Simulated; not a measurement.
# Be12Co: a trial structure relaxed, part 2 of 2

Where does Be12Co go from the start given, structure listed in a database for this formula (I4/mmm, No. 139)?

DFT PBE, scalar-relativistic, plane waves, PAW.

**3. Relaxing cell and atoms**

Contents of input.yaml:

```yaml
crystal:
  lattice:
    - [-3.5786939675, 3.5786939675, 2.040985285]
    - [3.5786939675, -3.5786939675, 2.040985285]
    - [3.5786939675, 3.5786939675, -2.040985285]
  atoms:
    - { symbol: Be, position: [0.0, 0.0, 0.5] }
    - { symbol: Be, position: [0.5, 0.5, 0.5] }
    - { symbol: Be, position: [0.0, 0.5, 0.0] }
    - { symbol: Be, position: [0.5, 0.0, 0.0] }
    - { symbol: Be, position: [0.34548764, 0.0, 0.34548764] }
    - { symbol: Be, position: [0.65451236, 0.0, 0.65451236] }
    - { symbol: Be, position: [0.0, 0.65451236, 0.65451236] }
    - { symbol: Be, position: [0.0, 0.34548764, 0.34548764] }
    - { symbol: Be, position: [0.28718488, 0.5, 0.78718488] }
    - { symbol: Be, position: [0.71281512, 0.5, 0.21281512] }
    - { symbol: Be, position: [0.5, 0.71281512, 0.21281512] }
    - { symbol: Be, position: [0.5, 0.28718488, 0.78718488] }
    - { symbol: Co, position: [0.0, 0.0, 0.0] }
basis:
  ecutwfc: 420
kpoints:
  mp_grid: { grid: [10, 10, 10] }
hamiltonian:
  xc: pbe
scf:
  occupations: { method: gaussian, width: 0.1 }
output:
  forces: true
  stress: true
  eigenvalues: true
relax:
  adjacent_minimum: "off"
  f_tol: 0.01
  max_steps: 80
  cell: { stress_tol: 0.05 }
```

Run with:

```console
$ dft run input.yaml --threads 1 --pin off --max-ram 2560MiB --backend cpu --events-out ev --progress --plain --runs-dir out
```

What it wrote:

```text
Warning: RAYON_NUM_THREADS=1 ignored (pool sized by the plan → 1); use --threads N
Engine: dft, x86_64-unknown-linux-gnu
Pseudopotentials: kind: paw
Pseudopotential: Be, paw, valence charge 2, recommended cutoff 420 eV (normal), Be.paw
Pseudopotential: Co, paw, valence charge 17, recommended cutoff 420 eV (normal), Co.paw
Functional definition: PBE
  parameter kappa = 0.804
  parameter beta = 0.06672455060314922
  exchange = pbe_x(kappa = kappa, mu = beta*pi^2/3)
  correlation = pbe_c(beta = beta)
Crystal: 13 atoms, lattice volume = 104.556 Å³
Basis set: ecut = 420 eV, 2051 PW (Γ), exchange–correlation on 80×80×80 points (8 copies of the dense FFT grid, shifted against one another)
Bands: 34, of which v1, the nominal top of the filled ones, is band 21 counted from 1 (20 counted from 0)
Symmetry: 16 space group operations
Space group: I4/mmm (ITA 139), of the structure as read, at distance tolerance 4.7e-5 Å
k-points: 102 of 1000
Non-local potential: Be, projectors of the file, l = 0: 2, l = 1: 2, l = 2: 1
Non-local potential: Co, projectors of the file, l = 0: 3, l = 1: 2, l = 2: 3, l = 3: 1
PAW form: soft (Blöchl's): semilocal exchange-correlation on the pseudo side does not see the compensation charge
PAW one-centre angular grid: Be, 110 points (default); XC on 64 Gauss nodes
PAW one-centre angular grid: Co, 590 points (default); XC on 64 Gauss nodes
Initial density: superposition of atomic densities (neutral atoms: chi_scale 0, normalization atom), corrected by the library's trained network
Initial wavefunctions: pseudopotential atomic-orbital guess
Functional: x = pbe(κ = 0.804, μ = 0.2195149727645171), c = pbe(β = 0.06672455060314922)
SCF iter   1: F=—  HF=-6239.815215 eV  |F-HF|=—  |Δ(HF+E_count)|=         —  Δρ=4.19e-3  dr2=1.65e-2  ethr=1.77e-3  ⟨swp⟩=8.1  Hψ=20752  notcnv=0  defer=67
preconditioner: auto → Kerker (q_TF=auto, 2.334 Å⁻¹)  [metal: Δε(μ)=0.008 eV  Ē_g=8.530 eV  σ=0.100 eV  W_gap=0.05  n_scr=16 (ndim 8)  ℏωp=20.9 eV  f_vac=0.000  D(μ)=2.51/eV (n_scr^D=16)]
SCF iter   2: F=—  HF=-6239.812547 eV  |F-HF|=—  |Δ(HF+E_count)|=   2.67e-3  Δρ=2.66e-3  dr2=7.80e-3  ethr=4.02e-5  ⟨swp⟩=1.0  Hψ=4287  notcnv=0  defer=93
SCF iter   3: F=—  HF=-6239.810617 eV  |F-HF|=—  |Δ(HF+E_count)|=   1.93e-3  Δρ=1.13e-3  dr2=9.60e-4  ethr=1.90e-5  ⟨swp⟩=2.3  Hψ=4465  notcnv=0  defer=93
SCF iter   4: F=—  HF=-6239.810557 eV  |F-HF|=—  |Δ(HF+E_count)|=   6.00e-5  Δρ=4.42e-4  dr2=1.67e-4  ethr=2.34e-6  ⟨swp⟩=1.0  Hψ=2784  notcnv=0  defer=93
SCF iter   5: F=—  HF=-6239.810544 eV  |F-HF|=—  |Δ(HF+E_count)|=   1.32e-5  Δρ=3.14e-5  dr2=1.24e-6  ethr=4.06e-7  ⟨swp⟩=1.0  Hψ=2784  notcnv=0  defer=93
SCF iter   6: F=—  HF=-6239.810519 eV  |F-HF|=—  |Δ(HF+E_count)|=   2.51e-5  Δρ=1.26e-5  dr2=1.00e-7  ethr=3.03e-9  ⟨swp⟩=2.5  Hψ=4684  notcnv=0  defer=93
SCF iter   7: F=-6239.810519 eV  HF=-6239.810519 eV  |F-HF|=3.60e-9  |Δ(HF+E_count)|=   8.45e-9  Δρ=2.73e-6  dr2=3.91e-9  ethr=2.44e-10  ⟨swp⟩=8.5  Hψ=13536  notcnv=0
SCF 1 converged in 7 iterations: F = -6239.810519 eV  dr2 = 3.91e-9
relax step   1: F+E_penalty+E_count = -6239.81051910 eV  Δ(F+E_penalty+E_count) = +0.000e0 eV  max|allowed force component| = 3.822e-2 eV/Å  Δτ_max = 0.0000 Å  P = +0.026 GPa  Ω = 104.556 Å³  (7 SCF iters, dr2 threshold 1.00e-7 eV, accepted)
Crystal: 13 atoms, lattice volume = 104.587 Å³
Initial density: handed on by an earlier stage of this run
Initial wavefunctions: those handed on with the density
iter 1 solved again at ethr=4.24e-7 eV; its pass at ethr=3.10e-3 eV (dr2=1.74e-4 eV) is discarded
SCF iter   1: F=—  HF=-6239.811180 eV  |F-HF|=—  |Δ(HF+E_count)|=         —  Δρ=3.13e-4  dr2=1.73e-4  ethr=4.24e-7  ⟨swp⟩=2.1  Hψ=14037  notcnv=0
preconditioner: auto → Kerker (q_TF=auto, 2.334 Å⁻¹)  [metal: Δε(μ)=0.023 eV  Ē_g=8.532 eV  σ=0.100 eV  W_gap=0.13  n_scr=16 (ndim 8)  ℏωp=20.9 eV  f_vac=0.000  D(μ)=2.50/eV (n_scr^D=16)]
SCF iter   2: F=—  HF=-6239.811163 eV  |F-HF|=—  |Δ(HF+E_count)|=   1.66e-5  Δρ=1.72e-4  dr2=6.06e-5  ethr=4.23e-7  ⟨swp⟩=1.0  Hψ=3468  notcnv=0
SCF iter   3: F=—  HF=-6239.811108 eV  |F-HF|=—  |Δ(HF+E_count)|=   5.51e-5  Δρ=2.54e-5  dr2=9.32e-7  ethr=1.48e-7  ⟨swp⟩=2.4  Hψ=4967  notcnv=0
iter 4 did not close the SCF: its close was put off for the readings that it lacked (scf_convergence_deferred on its scf_iter line)
SCF iter   4: F=-6239.811108 eV  HF=-6239.811108 eV  |F-HF|=4.24e-8  |Δ(HF+E_count)|=   3.36e-7  Δρ=8.51e-6  dr2=7.01e-8  ethr=2.27e-9  ⟨swp⟩=2.5  Hψ=4897  notcnv=0
iter 5 did not close the SCF: its close was put off for the readings that it lacked (scf_convergence_deferred on its scf_iter line)
SCF iter   5: F=-6239.811108 eV  HF=-6239.811108 eV  |F-HF|=5.09e-10  |Δ(HF+E_count)|=   8.38e-9  Δρ=1.01e-6  dr2=1.02e-9  ethr=1.71e-10  ⟨swp⟩=1.0  Hψ=3513  notcnv=0
SCF iter   6: F=-6239.811108 eV  HF=-6239.811108 eV  |F-HF|=2.89e-10  |Δ(HF+E_count)|=  1.91e-10  Δρ=5.65e-7  dr2=3.12e-10  ethr=2.50e-12  ⟨swp⟩=2.0  Hψ=10749  notcnv=0
SCF 2 converged in 6 iterations: F = -6239.811108 eV  dr2 = 3.12e-10
relax step   2: F+E_penalty+E_count = -6239.81110769 eV  Δ(F+E_penalty+E_count) = -5.886e-4 eV  max|allowed force component| = 2.098e-2 eV/Å  Δτ_max = 0.0026 Å  P = +0.007 GPa  Ω = 104.587 Å³  energy of the carried Pulay correction = -9.002e-6 eV  (6 SCF iters, dr2 threshold 1.46e-7 eV, accepted)
Crystal: 13 atoms, lattice volume = 104.608 Å³
iter 1 solved again at ethr=6.76e-7 eV; its pass at ethr=3.10e-3 eV (dr2=2.77e-4 eV) is discarded
SCF iter   1: F=—  HF=-6239.811422 eV  |F-HF|=—  |Δ(HF+E_count)|=         —  Δρ=3.75e-4  dr2=2.72e-4  ethr=6.76e-7  ⟨swp⟩=2.2  Hψ=13158  notcnv=0
preconditioner: auto → Kerker (q_TF=auto, 2.334 Å⁻¹)  [metal: Δε(μ)=0.015 eV  Ē_g=8.531 eV  σ=0.100 eV  W_gap=0.08  n_scr=16 (ndim 8)  ℏωp=20.9 eV  f_vac=0.000  D(μ)=2.51/eV (n_scr^D=16)]
SCF iter   2: F=—  HF=-6239.811375 eV  |F-HF|=—  |Δ(HF+E_count)|=   4.64e-5  Δρ=2.16e-4  dr2=1.02e-4  ethr=6.63e-7  ⟨swp⟩=1.0  Hψ=3468  notcnv=0
SCF iter   3: F=—  HF=-6239.811338 eV  |F-HF|=—  |Δ(HF+E_count)|=   3.70e-5  Δρ=2.80e-5  dr2=8.95e-7  ethr=2.48e-7  ⟨swp⟩=2.7  Hψ=5049  notcnv=0
SCF iter   4: F=—  HF=-6239.811314 eV  |F-HF|=—  |Δ(HF+E_count)|=   2.42e-5  Δρ=9.21e-6  dr2=8.06e-8  ethr=2.18e-9  ⟨swp⟩=2.5  Hψ=5162  notcnv=0
iter 5 did not close the SCF: its close was put off for the readings that it lacked (scf_convergence_deferred on its scf_iter line)
SCF iter   5: F=-6239.811314 eV  HF=-6239.811314 eV  |F-HF|=3.61e-10  |Δ(HF+E_count)|=   1.69e-8  Δρ=1.12e-6  dr2=1.10e-9  ethr=1.97e-10  ⟨swp⟩=2.0  Hψ=5091  notcnv=0
SCF iter   6: F=-6239.811314 eV  HF=-6239.811314 eV  |F-HF|=1.70e-10  |Δ(HF+E_count)|=  2.16e-10  Δρ=4.49e-7  dr2=2.02e-10  ethr=2.68e-12  ⟨swp⟩=2.0  Hψ=10685  notcnv=0
SCF 3 converged in 6 iterations: F = -6239.811314 eV  dr2 = 2.02e-10
relax step   3: F+E_penalty+E_count = -6239.81131405 eV  Δ(F+E_penalty+E_count) = -2.064e-4 eV  max|allowed force component| = 4.543e-3 eV/Å  Δτ_max = 0.0032 Å  P = +0.005 GPa  Ω = 104.608 Å³  energy of the carried Pulay correction = -1.521e-5 eV  (6 SCF iters, dr2 threshold 2.75e-8 eV, accepted)
Crystal: 13 atoms, lattice volume = 104.611 Å³
iter 1 solved again at ethr=1.14e-8 eV; its pass at ethr=3.10e-3 eV (dr2=4.66e-6 eV) is discarded
SCF iter   1: F=—  HF=-6239.811346 eV  |F-HF|=—  |Δ(HF+E_count)|=         —  Δρ=6.44e-5  dr2=4.95e-6  ethr=1.14e-8  ⟨swp⟩=2.0  Hψ=14132  notcnv=0
preconditioner: auto → Kerker (q_TF=auto, 2.334 Å⁻¹)  [metal: Δε(μ)=0.021 eV  Ē_g=8.530 eV  σ=0.100 eV  W_gap=0.12  n_scr=16 (ndim 8)  ℏωp=20.9 eV  f_vac=0.000  D(μ)=2.51/eV (n_scr^D=16)]
SCF iter   2: F=—  HF=-6239.811325 eV  |F-HF|=—  |Δ(HF+E_count)|=   2.18e-5  Δρ=3.58e-5  dr2=1.82e-6  ethr=1.14e-8  ⟨swp⟩=1.0  Hψ=3468  notcnv=0
SCF iter   3: F=—  HF=-6239.811324 eV  |F-HF|=—  |Δ(HF+E_count)|=   5.25e-7  Δρ=4.53e-6  dr2=2.69e-8  ethr=4.44e-9  ⟨swp⟩=2.5  Hψ=5062  notcnv=0
iter 4 did not close the SCF: its close was put off for the readings that it lacked (scf_convergence_deferred on its scf_iter line)
SCF iter   4: F=-6239.811324 eV  HF=-6239.811324 eV  |F-HF|=8.78e-10  |Δ(HF+E_count)|=   9.65e-9  Δρ=1.33e-6  dr2=1.49e-9  ethr=6.57e-11  ⟨swp⟩=2.6  Hψ=4929  notcnv=0
iter 5 did not close the SCF: its close was put off for the readings that it lacked (scf_convergence_deferred on its scf_iter line)
SCF iter   5: F=-6239.811324 eV  HF=-6239.811324 eV  |F-HF|=2.36e-11  |Δ(HF+E_count)|=  4.31e-10  Δρ=1.83e-7  dr2=3.56e-11  ethr=3.64e-12  ⟨swp⟩=2.5  Hψ=4862  notcnv=0
SCF iter   6: F=-6239.811324 eV  HF=-6239.811324 eV  |F-HF|=2.73e-12  |Δ(HF+E_count)|=  5.46e-12  Δρ=9.11e-8  dr2=5.79e-12  ethr=1.00e-12  ⟨swp⟩=1.5  Hψ=7939  notcnv=0
SCF 4 converged in 6 iterations: F = -6239.811324 eV  dr2 = 5.79e-12
relax step   4: F+E_penalty+E_count = -6239.81132400 eV  Δ(F+E_penalty+E_count) = -9.942e-6 eV  max|allowed force component| = 1.298e-3 eV/Å  Δτ_max = 0.0004 Å  P = +0.001 GPa  Ω = 104.611 Å³  energy of the carried Pulay correction = -1.603e-5 eV  (6 SCF iters, dr2 threshold 2.14e-8 eV, accepted)
Initial wavefunctions: pseudopotential atomic-orbital guess (no wavefunctions were taken with the density)
iter 1 solved again at ethr=6.76e-6 eV; its pass at ethr=3.10e-3 eV (dr2=2.77e-3 eV) is discarded
SCF iter   1: F=—  HF=-6239.811347 eV  |F-HF|=—  |Δ(HF+E_count)|=         —  Δρ=8.13e-5  dr2=1.50e-7  ethr=6.76e-6  ⟨swp⟩=2.2  Hψ=26808  notcnv=0
eigensolver tolerance schedule: the retry pair's looser diagonalisation over-reported the residual by 18457.32 of it (diagonalisation noise at an unbounded share of the residual, at the tolerance the schedule requests for it); recorded, not acted on — ethr = c·dr2/N_el stays at c = 1.0e-1
preconditioner: auto → Kerker (q_TF=auto, 2.334 Å⁻¹)  [metal: Δε(μ)=0.020 eV  Ē_g=8.530 eV  σ=0.100 eV  W_gap=0.11  n_scr=16 (ndim 8)  ℏωp=20.9 eV  f_vac=0.000  D(μ)=2.51/eV (n_scr^D=16)]
SCF iter   2: F=—  HF=-6239.811334 eV  |F-HF|=—  |Δ(HF+E_count)|=   1.27e-5  Δρ=4.13e-5  dr2=4.29e-8  ethr=3.66e-10  ⟨swp⟩=3.0  Hψ=6392  notcnv=0
SCF iter   3: F=—  HF=-6239.811336 eV  |F-HF|=—  |Δ(HF+E_count)|=   2.08e-6  Δρ=5.78e-6  dr2=7.51e-9  ethr=1.05e-10  ⟨swp⟩=1.0  Hψ=3490  notcnv=0
SCF iter   4: F=—  HF=-6239.811336 eV  |F-HF|=—  |Δ(HF+E_count)|=   2.40e-8  Δρ=1.55e-6  dr2=8.29e-10  ethr=1.83e-11  ⟨swp⟩=1.0  Hψ=3468  notcnv=0
iter 5 did not close the SCF: its close was put off for the readings that it lacked (scf_convergence_deferred on its scf_iter line)
SCF iter   5: F=-6239.811336 eV  HF=-6239.811336 eV  |F-HF|=5.09e-11  |Δ(HF+E_count)|=  2.46e-11  Δρ=5.18e-7  dr2=7.53e-11  ethr=2.02e-12  ⟨swp⟩=1.0  Hψ=3471  notcnv=0
SCF iter   6: F=-6239.811336 eV  HF=-6239.811336 eV  |F-HF|=0.00e0  |Δ(HF+E_count)|=  1.00e-11  Δρ=1.13e-7  dr2=2.90e-12  ethr=1.00e-12  ⟨swp⟩=2.6  Hψ=10091  notcnv=0
SCF 5 converged in 6 iterations: F = -6239.811336 eV  dr2 = 2.90e-12
relax step   5: F+E_penalty+E_count = -6239.81133641 eV  Δ(F+E_penalty+E_count) = -1.241e-5 eV  max|allowed force component| = 1.296e-3 eV/Å  Δτ_max = 0.0000 Å  P = +0.001 GPa  Ω = 104.611 Å³  stress off target by 4.93e-2 GPa  SCF on the basis re-selected at this cell (its energy is not comparable with the rows above)  (6 SCF iters)
basis re-selected at this cell: Δ(F+E_penalty+E_count) = -1.241e-5 eV, ΔP = +0.000 GPa vs the last step (what re-selecting the basis moved, of the pressure what is left beyond the Pulay correction that the steps carried, after the strain that the cell walked since its last selection, with what the two solves' SCF thresholds leave and, on support functions, any second-order correction that the steps lacked; it is no measure of the basis error at this ecutwfc). This SCF's stress stands 4.93e-2 GPa from its target on what of the cell is left free (relax.cell.stress_tol is 5.00e-2 GPa) and its largest allowed force component is 1.30e-3 eV/Å (relax.f_tol is 1.00e-2 eV/Å): within both
SCF converged after 6 iterations
Free energy (F): -6239.811336 eV
Harris-Foulkes:  -6239.811336 eV  (|F-HF|=0.00e0)
Internal energy: -6239.798777 eV  (E = F + TS)
E sigma→0 (E₀):  -6239.805057 eV
Entropy (-TS):   -0.012559 eV (-0.966 meV/atom)
Fermi energy:    9.087927 eV
--- Per-component energies (eV) ---
  E_band       = -307.074125
  E_kinetic    = 706.801262
  E_local      = -4705.516700  (includes V_loc(G=0)·N_el)
  E_nonlocal   = 510.534545
  E_hartree    = 2071.040841
  E_xc         = -397.003383
  E_vxc        = -455.541580  (∫ρ·V_xc dr)
  E_paw        = -2230.299680  (= ΣΔE_a)
  E_vpaw       = -505.433375  (= ΣTr[D̂ρ^β])
  E_aug_tail   = 0.000088  (compensation charges beyond the density's cutoff)
  E_ewald      = -2195.355750
  E_smearing   = -0.012559  (= −TS)
  E_closure    = 0.000000  (closes the sum)
  Σ components = -6239.811336   (vs F -6239.811336, Δ=0.00e0)
--- Forces (eV/Å), atoms counted from 1 ---
  atom   1  Be    -0.00000000     0.00000000    -0.00000000
  atom   2  Be    -0.00000000    -0.00000000     0.00000000
  atom   3  Be     0.00000000    -0.00000000     0.00000000
  atom   4  Be     0.00000000    -0.00000000    -0.00000000
  atom   5  Be    -0.00000000     0.00010987     0.00000000
  atom   6  Be     0.00000000    -0.00010987    -0.00000000
  atom   7  Be    -0.00010987     0.00000000     0.00000000
  atom   8  Be     0.00010987    -0.00000000    -0.00000000
  atom   9  Be     0.00000000    -0.00129581    -0.00000000
  atom  10  Be    -0.00000000     0.00129581     0.00000000
  atom  11  Be     0.00129581     0.00000000    -0.00000000
  atom  12  Be    -0.00129581     0.00000000     0.00000000
  atom  13  Co    -0.00000000     0.00000000     0.00000000
  max |Σ_I F_I| component: 5.20e-18 eV/Å
--- Stress (GPa, compression-positive) ---
        0.026462      -0.000000       0.000000
       -0.000000       0.026462      -0.000000
        0.000000       0.000000      -0.049321
  P = ⅓ Tr σ = 0.0012 GPa (0.012 kbar)
--- Band table (eV; the first three rows and the last of 102) ---
  k-point 0: bands = ["-85.8989", "-49.2004", "-49.1747", "-49.1747", "-1.9198", "1.7464", "2.4919", "2.4919", "2.9418", "5.2389", "5.2389", "5.5712", "5.8021", "5.8021", "6.1582", "6.1582", "6.3075", "6.4257", "6.9482", "7.9756", "8.5754", "9.2730", "9.2730", "10.3023", "11.9507", "12.3186", "14.6255", "14.6573", "15.2945", "15.7485", "15.9875", "15.9875", "17.2876", "17.9379"]
  k-point 1: bands = ["-85.8989", "-49.2004", "-49.1747", "-49.1747", "-1.8761", "1.4316", "2.3674", "2.5249", "3.4845", "5.0552", "5.0658", "5.4056", "5.7149", "5.7363", "6.1478", "6.3838", "6.4699", "6.6281", "6.9048", "8.0089", "8.6441", "9.2511", "9.4121", "10.4201", "12.0234", "12.3907", "14.1848", "14.4518", "15.1770", "15.6209", "16.0963", "16.1025", "16.9515", "17.8386"]
  k-point 2: bands = ["-85.8989", "-49.2004", "-49.1747", "-49.1747", "-1.7451", "0.8201", "2.4398", "2.6223", "4.3114", "4.6670", "4.6791", "5.1595", "5.5343", "5.6801", "6.1185", "6.7858", "6.8024", "6.8104", "6.9525", "8.0666", "8.8444", "9.1818", "9.7860", "10.6567", "12.2419", "12.6484", "13.4082", "14.0255", "14.8037", "15.1736", "15.8314", "16.1227", "16.5668", "17.2758"]
  k-point 101: bands = ["-85.8989", "-49.2004", "-49.1747", "-49.1747", "0.0463", "0.1588", "0.1588", "0.7472", "4.4241", "4.7291", "5.1791", "6.1744", "6.2773", "6.2773", "6.3453", "6.7601", "6.7618", "9.2157", "9.2157", "9.5602", "9.5602", "10.1293", "10.1629", "10.2636", "11.3956", "11.5621", "11.5621", "12.7204", "13.5084", "13.5874", "13.6061", "13.6061", "14.6217", "14.6217"]
--- Relaxed structure (4 steps of the walk, 4 accepted, 1 SCFs on fresh bases) ---
  F+E_penalty+E_count = -6239.81133641 eV   max|allowed force component| = 1.296e-3 eV/Å   (the final SCF, on the basis selected at the relaxed cell)
  cell:  # Å, volume = 104.6112 Å³
    - [-3.5768066617558647, 3.5768066617558647, 2.0442177160675996]
    - [3.5768066617558647, -3.5768066617558647, 2.0442177160675996]
    - [3.5768066617558647, 3.5768066617558647, -2.0442177160675996]
  atoms:
    - { symbol: Be, position: [-2.7755575615628914e-17, -2.7755575615628914e-17, 0.49999999999999994] }
    - { symbol: Be, position: [0.5, 0.5, 0.49999999999999994] }
    - { symbol: Be, position: [2.7755575615628914e-17, 0.5, 0.0] }
    - { symbol: Be, position: [0.5, 2.7755575615628914e-17, 0.0] }
    - { symbol: Be, position: [0.34469461988804007, -2.3304637913068393e-21, 0.34469461988804007] }
    - { symbol: Be, position: [0.6553053801119599, -2.330463791306802e-21, 0.6553053801119599] }
    - { symbol: Be, position: [1.6313246539147925e-20, 0.6553053801119599, 0.6553053801119599] }
    - { symbol: Be, position: [1.6313246539147898e-20, 0.34469461988804007, 0.34469461988804007] }
    - { symbol: Be, position: [0.2866008969009904, 0.49999999999999994, 0.7866008969009903] }
    - { symbol: Be, position: [0.7133991030990094, 0.5, 0.21339910309900947] }
    - { symbol: Be, position: [0.5, 0.7133991030990094, 0.21339910309900947] }
    - { symbol: Be, position: [0.49999999999999994, 0.2866008969009904, 0.7866008969009903] }
    - { symbol: Co, position: [1.631324653914784e-20, -2.3304637913068533e-21, 1.3982782747841e-20] }
```

Run time: 2.4 min. Hardware: 1 thread of Intel Xeon Platinum 8259CL at 2.50GHz (Skylake/Cascade Lake), shared host; peak memory 0.65 GiB.

The steps of the relaxation:

```
step  E - E(step 1) (eV/cell)  largest force component (eV/Å)  pressure (GPa)  volume (Å³)
   1                   0.0000                          0.0382            0.03       104.56
   2                  -0.0006                          0.0210            0.01       104.59
   3                  -0.0008                          0.0045            0.01       104.61
   4                  -0.0008                          0.0013            0.00       104.61
   5                  -0.0008                          0.0013            0.00       104.61
```

Step 1 is the start. Step 5 repeats the geometry before it on a plane-wave basis chosen anew for that cell, so its energy need not be comparable with the rows above.

Lengths and angles in the start's conventional setting:

|  | before | after | change |
| --- | --- | --- | --- |
| a (Å) | 7.157 | 7.154 | -0.1 % |
| b (Å) | 7.157 | 7.154 | -0.1 % |
| c (Å) | 4.082 | 4.088 | +0.2 % |
| volume (Å³/atom) | 8.04 | 8.05 | +0.1 % |
| shortest distance (Å) | 2.041 | 2.044 | +0.2 % |
| space group (0.01 Å) | I4/mmm | I4/mmm | same |

Forces and stress were held to the start's 16 operations: a distortion of lower symmetry was not tested.

**4. A further run, with the input changed**

Contents of input.yaml:

```yaml
crystal:
  lattice:
    - [-3.5768066618, 3.5768066618, 2.0442177161]
    - [3.5768066618, -3.5768066618, 2.0442177161]
    - [3.5768066618, 3.5768066618, -2.0442177161]
  atoms:
    - { symbol: Be, position: [0.0, 0.0, 0.5] }
    - { symbol: Be, position: [0.5, 0.5, 0.5] }
    - { symbol: Be, position: [0.0, 0.5, 0.0] }
    - { symbol: Be, position: [0.5, 0.0, 0.0] }
    - { symbol: Be, position: [0.3446946199, 0.0, 0.3446946199] }
    - { symbol: Be, position: [0.6553053801, 0.0, 0.6553053801] }
    - { symbol: Be, position: [0.0, 0.6553053801, 0.6553053801] }
    - { symbol: Be, position: [0.0, 0.3446946199, 0.3446946199] }
    - { symbol: Be, position: [0.2866008969, 0.5, 0.7866008969] }
    - { symbol: Be, position: [0.7133991031, 0.5, 0.2133991031] }
    - { symbol: Be, position: [0.5, 0.7133991031, 0.2133991031] }
    - { symbol: Be, position: [0.5, 0.2866008969, 0.7866008969] }
    - { symbol: Co, position: [0.0, 0.0, 0.0] }
basis:
  ecutwfc: 420
kpoints:
  mp_grid: { grid: [10, 10, 10] }
hamiltonian:
  xc: pbe
scf:
  occupations: { method: gaussian, width: 0.1 }
  max_iter: 75
output:
  forces: true
  eigenvalues: true
  stress: true
accuracy: [1, 2]
```

Run with:

```console
$ dft run input.yaml --threads 1 --pin off --max-ram 2560MiB --backend cpu --events-out ev --progress --plain --runs-dir out
```

What it wrote:

```text
Error: YAML parse error: error: line 33 column 11: expected string scalar
  --> <input>:33:11
   |
31 |   eigenvalues: true
32 |   stress: true
33 | accuracy: [1, 2]
   |           ^ expected string scalar
```

Wall time 0.04 s (1 thread of Intel Xeon Platinum 8259CL at 2.50GHz (Skylake/Cascade Lake), shared host); peak memory 0.03 GiB.

**5. Reading the log**

Nothing was computed: the input was turned down at the start. The line that matters: «line 33 column 11: expected string scalar»

In the input, accuracy is [1, 2]. The parser can't turn the typed value into what the key holds.

The cure: delete accuracy (the default then holds).

**6. Results**

What follows sums up all 2 parts. Changes of volume or cell count from the first structure of part 1.

Formation energies count from the elements, computed with the same settings in runs not shown here.

```
                          quantity                                                                      value
               cell (conventional)  a = 7.154 Å, b = 7.154 Å, c = 4.088 Å, α = 90.00°, β = 90.00°, γ = 90.00°
                       space group                                                           I4/mmm (No. 139)
                            volume                                                               8.05 Å³/atom
                   gap on the mesh                                                               none (metal)
formation energy from the elements                                                             -0.036 eV/atom
```

**Reading.** The space group stayed I4/mmm, and from the first guess the volume went from 8.04 to 8.05 Å³/atom. With -0.04 eV/atom it lies under the elements, which doesn't yet make it stable against other compounds of them. A spin-polarised run here lost its starting moments, which speaks against magnetism, though one start doesn't rule it out.
